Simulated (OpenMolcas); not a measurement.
**Cm⁵⁺ among point charges: CASSCF levels and susceptibility**

How does a field of 2 point charges split the states of Cm⁵⁺, and what χT follows?

Program: OpenMolcas 26.06. Level of theory: state-averaged CASSCF, spin-orbit coupling by RASSI with atomic mean-field integrals. These are calculated values, not measurements, unless marked.

**1. Starting point**

```
Species                           : Cm⁵⁺ (curium, Z = 96, 91 electrons)
Basis                             : ANO-RCC-VDZP [8s7p5d3f1g], 84 functions
Scalar Hamiltonian                : DKH2, point nucleus
Inactive shells                   : 1s 2s 2p 3s 3p 3d 4s 4p 4d 4f 5s 5p 5d 6s 6p
Active space                      : 5 electrons in 7 orbitals (5f)
Some configurations of this space : 5f⁵
Orbitals                          : optimised for the highest spin of each parity, averaged over all roots
```

Outer shells as boxes (Hund's rule):

5f5
```
5f [↑ ][↑ ][↑ ][↑ ][↑ ][  ][  ]
```

The ion sits among 2 point charges of -2 e arranged as a linear pair (D∞h), 2.3 Å from the ion.

Each step is its own input file, run in one work folder so that later steps find the files of earlier ones. Labels, J, g values, rates, χT and fits are worked out afterwards by a script from the matrices that RASSI stores. The input lists half of the charges; inversion (Group=XYZ) makes the rest.

**2. Basis and integrals**

a.inp reads:

```
&GATEWAY
Coord
1

Cm 0.0 0.0 0.0
Basis=ANO-RCC-VDZP
Group=XYZ
NoMove
AngMom=0.0 0.0 0.0
AMFI
XField
1 Angstrom 0
0.000000 0.000000 2.300000 -2.000000
&SEWARD
```

The run is started by

```bash
$ OMP_NUM_THREADS=1 MOLCAS_MEM=2252 MOLCAS_PROJECT=a pymolcas a.inp > a.log
```

Output:

```text
Basis set label: CM.ANO-RCC...8S7P5D3F1G.

      Electronic valence basis set:
      ------------------
      Associated Effective Charge  96.000000 au
      Associated Actual Charge     96.000000 au
      Nuclear Model: Point charge

      Shell  nPrim  nBasis  Cartesian Spherical Contaminant
         s      26       8        X
         p      23       7        X
         d      17       5                 X
         f      13       3                 X
         g       5       1                 X
                  Relativistic Douglas-Kroll-Hess integrals:
                    - DKH order of Hamiltonian: 2
                    - DKH order of Properties : 0
                  Atomic mean-field integrals
```

**3. CASSCF: sextets of odd parity, 21 roots**

a.inp reads:

```
&RASSCF
FileOrb=start.orb
Symmetry=2
Spin=6
nActEl=5 0 0
Inactive=21 22
Ras2=0 7
CIRoot=21 21 1
SDav=21
CIMx=300
Iter=120 100
PrWF=0.3
OrbListing=Nothing
MaxOrb=0
>>> COPY $Project.JobIph JOB001
```

The run is started by

```bash
$ OMP_NUM_THREADS=1 MOLCAS_MEM=2252 MOLCAS_PROJECT=a pymolcas a.inp > a.log
```

start.orb holds the contracted functions of the basis, ordered by shell, or the orbitals of the step before.

Output, shortened:

```text
[...]
      Number of active orbitals                  7
[...]
      Spin quantum number                      2.5
[...]
      Active orbitals                            0   7
[...]
      Number of CSFs                            21
      Number of root(s) required                21
[...]
      Convergence after  9 iterations
[...]
      Natural orbitals and occupation numbers for root  1
      sym 2:   0.999117   0.812318   1.000000   0.188565   0.188565   0.812318   0.999117
      Natural orbitals and occupation numbers for root  2
      sym 2:   0.993816   0.993816   0.297850   0.708334   0.297850   0.708334   1.000000
      Natural orbitals and occupation numbers for root  3
      sym 2:   1.000000   0.993816   0.297850   0.297850   0.708334   0.708334   0.993816
::    RASSCF root number  1 Total energy: -31191.17882624
::    RASSCF root number  2 Total energy: -31191.17827250
::    RASSCF root number  3 Total energy: -31191.17827250
[...]
::    RASSCF root number 18 Total energy: -31191.13477306
::    RASSCF root number 19 Total energy: -31191.05614438
::    RASSCF root number 20 Total energy: -31191.05614438
::    RASSCF root number 21 Total energy: -31191.02967961
```

**4. CASSCF: quartets of odd parity, 162 roots**

a.inp reads:

```
&RASSCF
FileOrb=start.orb
Symmetry=2
Spin=4
nActEl=5 0 0
Inactive=21 22
Ras2=0 7
CIRoot=162 162 1
SDav=224
CIMx=300
Iter=120 100
PrWF=0.3
OrbListing=Nothing
MaxOrb=0
CIOnly
>>> COPY $Project.JobIph JOB002
```

The run is started by

```bash
$ OMP_NUM_THREADS=1 MOLCAS_MEM=2252 MOLCAS_PROJECT=a pymolcas a.inp > a.log
```

Output, shortened:

```text
[...]
      Number of active orbitals                  7
[...]
      Spin quantum number                      1.5
[...]
      Active orbitals                            0   7
[...]
      Number of CSFs                           224
      Number of root(s) required               162
[...]
      Natural orbitals and occupation numbers for root  1
      sym 2:   0.945947   0.945947   0.554053   0.108106   0.945947   0.554053   0.945947
      Natural orbitals and occupation numbers for root  2
      sym 2:   0.945947   0.945947   0.554053   0.108106   0.945947   0.554053   0.945947
      Natural orbitals and occupation numbers for root  3
      sym 2:   1.000000   0.500000   0.500000   1.000000   0.500000   0.500000   1.000000
::    RASSCF root number  1 Total energy: -31191.08727596
::    RASSCF root number  2 Total energy: -31191.08727596
::    RASSCF root number  3 Total energy: -31191.08628724
[...]
::    RASSCF root number 27 Total energy: -31191.07985487
::    RASSCF root number 28 Total energy: -31191.07878837
::    RASSCF root number 29 Total energy: -31191.07878837
::    RASSCF root number 30 Total energy: -31191.07777159
```

CIOnly: the orbitals of an earlier block are kept, and only the CI is solved.

**5. CASSCF: doublets of odd parity, 162 roots**

a.inp reads:

```
&RASSCF
FileOrb=start.orb
Symmetry=2
Spin=2
nActEl=5 0 0
Inactive=21 22
Ras2=0 7
CIRoot=162 162 1
SDav=490
CIMx=300
Iter=120 100
PrWF=0.3
OrbListing=Nothing
MaxOrb=0
CIOnly
>>> COPY $Project.JobIph JOB003
```

The run is started by

```bash
$ OMP_NUM_THREADS=1 MOLCAS_MEM=2252 MOLCAS_PROJECT=a pymolcas a.inp > a.log
```

Output, shortened:

```text
[...]
      Number of active orbitals                  7
[...]
      Spin quantum number                      0.5
[...]
      Active orbitals                            0   7
[...]
      Number of CSFs                           490
      Number of root(s) required               162
[...]
      Natural orbitals and occupation numbers for root  1
      sym 2:   0.720461   1.009706   0.359016   0.821635   0.359016   1.009706   0.720461
      Natural orbitals and occupation numbers for root  2
      sym 2:   0.720461   1.009706   0.359016   0.821635   0.359016   1.009706   0.720461
      Natural orbitals and occupation numbers for root  3
      sym 2:   0.699757   0.905635   0.656705   0.475805   0.656705   0.905635   0.699757
::    RASSCF root number  1 Total energy: -31191.03669030
::    RASSCF root number  2 Total energy: -31191.03669030
::    RASSCF root number  3 Total energy: -31191.03663736
[...]
::    RASSCF root number 27 Total energy: -31191.02703719
::    RASSCF root number 28 Total energy: -31191.02703719
::    RASSCF root number 29 Total energy: -31191.02646066
::    RASSCF root number 30 Total energy: -31191.02646066
```

CIOnly: the orbitals of an earlier block are kept, and only the CI is solved.

**6. RASSI: spin-orbit coupling between the states**

a.inp reads:

```
&RASSI
NrOfJobIphs=3 21 110 39
1 2 3 4 5 6 7 8 9 10 11 12 13 14 15 16 17 18 19 20 21
1 2 3 4 5 6 7 8 9 10 11 12 13 14 15 16 17 18 19 20 21 22 23 24 25 26 27
28 29 30 31 32 33 34 35 36 37 38 39 40 41 42 43 44 45 46 47 48 49 50 51
52 53 54 55 56 57 58 59 60 61 62 63 64 65 66 67 68 69 70 71 72 73 74 75
76 77 78 79 80 81 82 83 84 85 86 87 88 89 90 91 92 93 94 95 96 97 98 99
100 101 102 103 104 105 106 107 108 109 110
1 2 3 4 5 6 7 8 9 10 11 12 13 14 15 16 17 18 19 20 21 22 23 24 25 26 27
28 29 30 31 32 33 34 35 36 37 38 39
IphNames
JOB001
JOB002
JOB003
EJob
SpinOrbit
DIPRint=1.0
SOCoupling=1000.0
Subsets=2
Property=9
'ANGMOM' 1 'ANGMOM' 2 'ANGMOM' 3 'MLTPL  1' 1 'MLTPL  1' 2 'MLTPL  1' 3
'AMFI' 1 'AMFI' 2 'AMFI' 3
SOProperty=3
'ANGMOM' 1 'ANGMOM' 2 'ANGMOM' 3
```

The run is started by

```bash
$ OMP_NUM_THREADS=1 MOLCAS_MEM=2252 MOLCAS_PROJECT=a pymolcas a.inp > a.log
```

Output:

```text
SPIN-FREE ENERGIES:
  (Shifted by EMIN (a.u.) =     -31191.1788262442)

 SF State       Relative EMIN(au)   Rel lowest level(eV)    D:o, cm**(-1)      L_eff

     1             0.0000000000        0.0000000000              0.0000         4.9
     2             0.0005537475        0.0150682364            121.5335         4.9
     3             0.0005537475        0.0150682364            121.5335         4.9
     4             0.0033421026        0.0909432442            733.5067         4.9
     5             0.0033421026        0.0909432442            733.5067         4.9
     6             0.0090702471        0.2468139963           1990.6891         5.0
     7             0.0090702471        0.2468139963           1990.6891         5.0
     8             0.0173595165        0.4723765081           3809.9735         5.0
     9             0.0173595165        0.4723765081           3809.9735         5.0
    10             0.0280766196        0.7640037410           6162.1057         5.0
    11             0.0280766196        0.7640037410           6162.1057         5.0
    12             0.0297919858        0.8106812332           6538.5851         3.0
    13             0.0297919858        0.8106812332           6538.5851         3.0
    14             0.0384860574        1.0472589725           8446.7133         3.1
    15             0.0384860574        1.0472589725           8446.7133         3.1
    16             0.0414830263        1.1288106507           9104.4719         3.1
    17             0.0414830263        1.1288106507           9104.4719         3.1
    18             0.0440531848        1.1987482268           9668.5565         3.1
    22             0.0915502868        2.4912102141          20092.9654         8.9
    23             0.0915502868        2.4912102141          20092.9654         8.9
    24             0.0925390078        2.5181146842          20309.9646         9.0
    25             0.0925390078        2.5181146842          20309.9646         9.0
    26             0.0927458339        2.5237427088          20355.3577         8.9
    27             0.0927458339        2.5237427088          20355.3577         8.9
    28             0.0936399583        2.5480730743          20551.5953         3.5
    29             0.0936399583        2.5480730743          20551.5953         3.5
    30             0.0944564774        2.5702916889          20730.8005         5.4
    31             0.0944564774        2.5702916889          20730.8005         5.4
    32             0.0947121379        2.5772485678          20786.9116         5.7
    33             0.0947740932        2.5789344569          20800.5092         8.8
    34             0.0947740932        2.5789344569          20800.5092         8.8
    35             0.0949102181        2.5826386022          20830.3851         6.0
    36             0.0949102181        2.5826386022          20830.3851         6.0
    37             0.0953262653        2.5939598256          20921.6969         6.0
    38             0.0953262653        2.5939598256          20921.6969         6.0
    39             0.0963655127        2.6222391880          21149.7854         4.2
    40             0.0963655127        2.6222391880          21149.7854         4.2
    41             0.0966947000        2.6311968299          21222.0336         6.4
    42             0.0966947000        2.6311968299          21222.0336         6.4
    43             0.0969004666        2.6367960245          21267.1942         8.7
Eigenvalues of complex Hamiltonian:
   -----------------------------------
  (Shifted by EMIN (a.u.) =     -31191.1788262442)

 SO State       Relative EMIN(au)   Rel lowest level(eV)    D:o, cm**(-1)     J-value

     1            -0.0785579574        0.0000000000              0.0000         2.4
     2            -0.0785579574        0.0000000000              0.0000         2.4
     3            -0.0719011664        0.1811405114           1460.9968         2.2
     4            -0.0719011664        0.1811405114           1460.9968         2.2
     5            -0.0611705050        0.4731366835           3816.1047         1.6
     6            -0.0611705050        0.4731366835           3816.1047         1.6
     7            -0.0561712284        0.6091739309           4913.3191         3.4
     8            -0.0561712284        0.6091739309           4913.3191         3.4
     9            -0.0523832569        0.7122498846           5744.6827         3.2
    10            -0.0523832569        0.7122498846           5744.6827         3.2
    11            -0.0461097759        0.8829600016           7121.5527         2.5
    12            -0.0461097759        0.8829600016           7121.5527         2.5
    13            -0.0423349812        0.9856773978           7950.0244         1.8
    14            -0.0423349812        0.9856773978           7950.0244         1.8
    15            -0.0341939447        1.2072062870           9736.7753         4.3
    16            -0.0341939447        1.2072062870           9736.7753         4.3
    17            -0.0320349759        1.2659548195          10210.6142         4.2
    18            -0.0320349759        1.2659548195          10210.6142         4.2
    19            -0.0285572348        1.3605889765          10973.8902         3.8
    20            -0.0285572348        1.3605889765          10973.8902         3.8
    21            -0.0250104138        1.4571028925          11752.3274         3.1
    22            -0.0250104138        1.4571028925          11752.3274         3.1
    23            -0.0223515931        1.5294530899          12335.8711         1.4
    24            -0.0223515931        1.5294530899          12335.8711         1.4
    25            -0.0208403923        1.5705749571          12667.5413         2.1
    26            -0.0208403923        1.5705749571          12667.5413         2.1
    27            -0.0179444554        1.6493774151          13303.1260         1.5
    28            -0.0179444554        1.6493774151          13303.1260         1.5
    29            -0.0161895183        1.6971316859          13688.2902         3.9
    30            -0.0161895183        1.6971316859          13688.2902         3.9
    31            -0.0151029374        1.7266990593          13926.7671         3.9
    32            -0.0151029374        1.7266990593          13926.7671         3.9
    33            -0.0139373591        1.7584160603          14182.5820         5.1
    34            -0.0139373591        1.7584160603          14182.5820         5.1
    35            -0.0116189519        1.8215031351          14691.4136         4.0
    36            -0.0116189519        1.8215031351          14691.4136         4.0
    37            -0.0101107648        1.8625429955          15022.4224         3.1
    38            -0.0101107648        1.8625429955          15022.4224         3.1
    39            -0.0097774682        1.8716124594          15095.5725         2.1
    40            -0.0097774682        1.8716124594          15095.5725         2.1
    41            -0.0097631089        1.8720031948          15098.7240         2.1
Weights of the five most important spin-orbit-free states for each spin-orbit state.

 SO State  Total energy (au)           Spin-free states, spin, and weights
 -------------------------------------------------------------------------------------------------------
    1        -0.078558       1 2.5  0.2042    2 2.5  0.1675    3 2.5  0.1675    5 2.5  0.0852    4 2.5  0.0852
    2        -0.078558       1 2.5  0.2042    2 2.5  0.1675    3 2.5  0.1675    4 2.5  0.0852    5 2.5  0.0852
    3        -0.071901       5 2.5  0.1167    4 2.5  0.1167    3 2.5  0.1009    2 2.5  0.1009    6 2.5  0.0939
    4        -0.071901       5 2.5  0.1167    4 2.5  0.1167    3 2.5  0.1009    2 2.5  0.1009    6 2.5  0.0939
    5        -0.061171       6 2.5  0.1149    7 2.5  0.1149    9 2.5  0.0985    8 2.5  0.0985    4 2.5  0.0862
    6        -0.061171       6 2.5  0.1149    7 2.5  0.1149    9 2.5  0.0985    8 2.5  0.0985    4 2.5  0.0862
    7        -0.056171       5 2.5  0.1740    4 2.5  0.1740    2 2.5  0.1122    3 2.5  0.1122    6 2.5  0.1019
    8        -0.056171       5 2.5  0.1740    4 2.5  0.1740    2 2.5  0.1122    3 2.5  0.1122    7 2.5  0.1019
    9        -0.052383       1 2.5  0.2196    8 2.5  0.1213    9 2.5  0.1213    3 2.5  0.1159    2 2.5  0.1159
   10        -0.052383       1 2.5  0.2196    8 2.5  0.1213    9 2.5  0.1213    3 2.5  0.1159    2 2.5  0.1159
   11        -0.046110      10 2.5  0.1614   11 2.5  0.1614    3 2.5  0.0929    2 2.5  0.0929    1 2.5  0.0758
   12        -0.046110      10 2.5  0.1614   11 2.5  0.1614    3 2.5  0.0929    2 2.5  0.0929    1 2.5  0.0758
```

These steps: 74 s of run time, 1 thread of Arm Neoverse V2, shared host.

Spin-free states, with their symmetry labels:

```
 state  degeneracy  E (cm-1)  free-ion L (%)
6Sigma           1         0          H (93)
   6Pi           2       122          H (93)
6Delta           2       734          H (95)
  6Phi           2      1991          H (98)
6Gamma           2      3810         H (100)
    6H           2      6162         H (100)
  6Phi           2      6539          F (98)
6Delta           2      8447          F (95)
   6Pi           2      9104          F (90)
6Sigma           1      9669          F (92)
    4L           2     20093          M (92)
    4M           2     20310         M (100)
    4K           2     20355          M (88)
4Delta           2     20552          F (57)
   4Pi           2     20731          I (69)
4Sigma           1     20787          I (83)
    4I           2     20801          M (84)
4Delta           2     20830          I (89)
  4Phi           2     20922          I (81)
   4Pi           2     21150          F (42)
4Gamma           2     21222          I (75)
    4H           2     21267          M (76)
  4Phi           2     21412          F (62)
4Sigma           1     21628          F (93)
```

With spin-orbit coupling:

```csv
E (cm-1),Degeneracy,2S+1,J,abs mJ (%),g
0.0,2,6,2.49,1/2 (100),0.62 0.62 0.93
1461,2,6,2.56,3/2 (100),0.00 0.00 2.24
3816,2,6,2.78,5/2 (100),0.00 0.00 4.02
4913,2,6,3.46,1/2 (100),0.65 2.70 2.70
5745,2,6,3.47,3/2 (100),0.00 0.00 2.62
7122,2,6,3.42,5/2 (100),0.00 0.00 4.01
7950,2,6,3.68,7/2 (100),0.00 0.00 7.55
9737,2,6,4.35,1/2 (100),1.22 4.59 4.59
10211,2,6,4.42,3/2 (100),0.00 0.00 3.33
10974,2,6,4.46,5/2 (100),0.00 0.00 5.46
11752,2,6,4.53,7/2 (100),0.00 0.00 8.16
12336,2,6,1.50,1/2 (100),0.49 0.49 3.06
12668,2,6,4.71,9/2 (100),0.00 0.00 11.14
13303,2,6,2.04,3/2 (100),0.00 0.00 0.99
13688,2,6,3.89,1/2 (100),2.44 3.15 3.15
13927,2,6,3.93,1/2 (100),2.93 2.95 2.95
14183,2,6,5.27,3/2 (100),0.00 0.00 3.43
14691,2,6,4.64,5/2 (100),0.00 0.00 5.49
15022,2,6,3.88,5/2 (100),0.00 0.00 5.69
15096,2,6,2.14,1/2 (100),0.25 1.62 1.62
15099,2,6,2.53,3/2 (100),0.00 0.00 5.09
15442,2,6,5.58,7/2 (100),0.00 0.00 8.67
16099,2,6,5.70,9/2 (100),0.00 0.00 11.52
16920,2,6,5.86,11/2 (100),0.00 0.00 14.41
```

The table of states holds 24 of 93 computed; the rest, higher up, is left out. Principal g values are given for doublets only; a zero marks a field direction without first-order Zeeman splitting.

Powder χT (cm³ K/mol): 0.05 at 2 K, 0.05 at 5 K, 0.05 at 10 K, 0.05 at 20 K, 0.06 at 50 K, 0.07 at 100 K, 0.08 at 150 K, 0.09 at 200 K, 0.10 at 250 K, 0.11 at 300 K.

**7. What came out**

```
                                            quantity                               value
                                              method                              CASSCF
                              spin-free ground state  6Sigma, 1-fold in its orbital part
first state of the same spin within the active space                     6Pi at 122 cm⁻¹
                                        lowest level        2-fold, g = 0.62, 0.62, 0.93
                                          next level                         1461.0 cm⁻¹
                                         χT at 300 K                      0.11 cm³ K/mol
                           effective moment at 300 K                             0.93 μB
```

The spin-free ground state (6Sigma) comes to 93 % from free-ion H terms and keeps the highest spin of the shell. The quartets, doublets rest on orbitals optimised for another spin in at least one step, which raises them against the optimised states. Not all states of the active space went into the spin-orbit step. High states of lower spin are left out of the spin-orbit mixing, so the order of close 5f levels may be wrong. This is an electrostatic model: the charges have no orbitals.
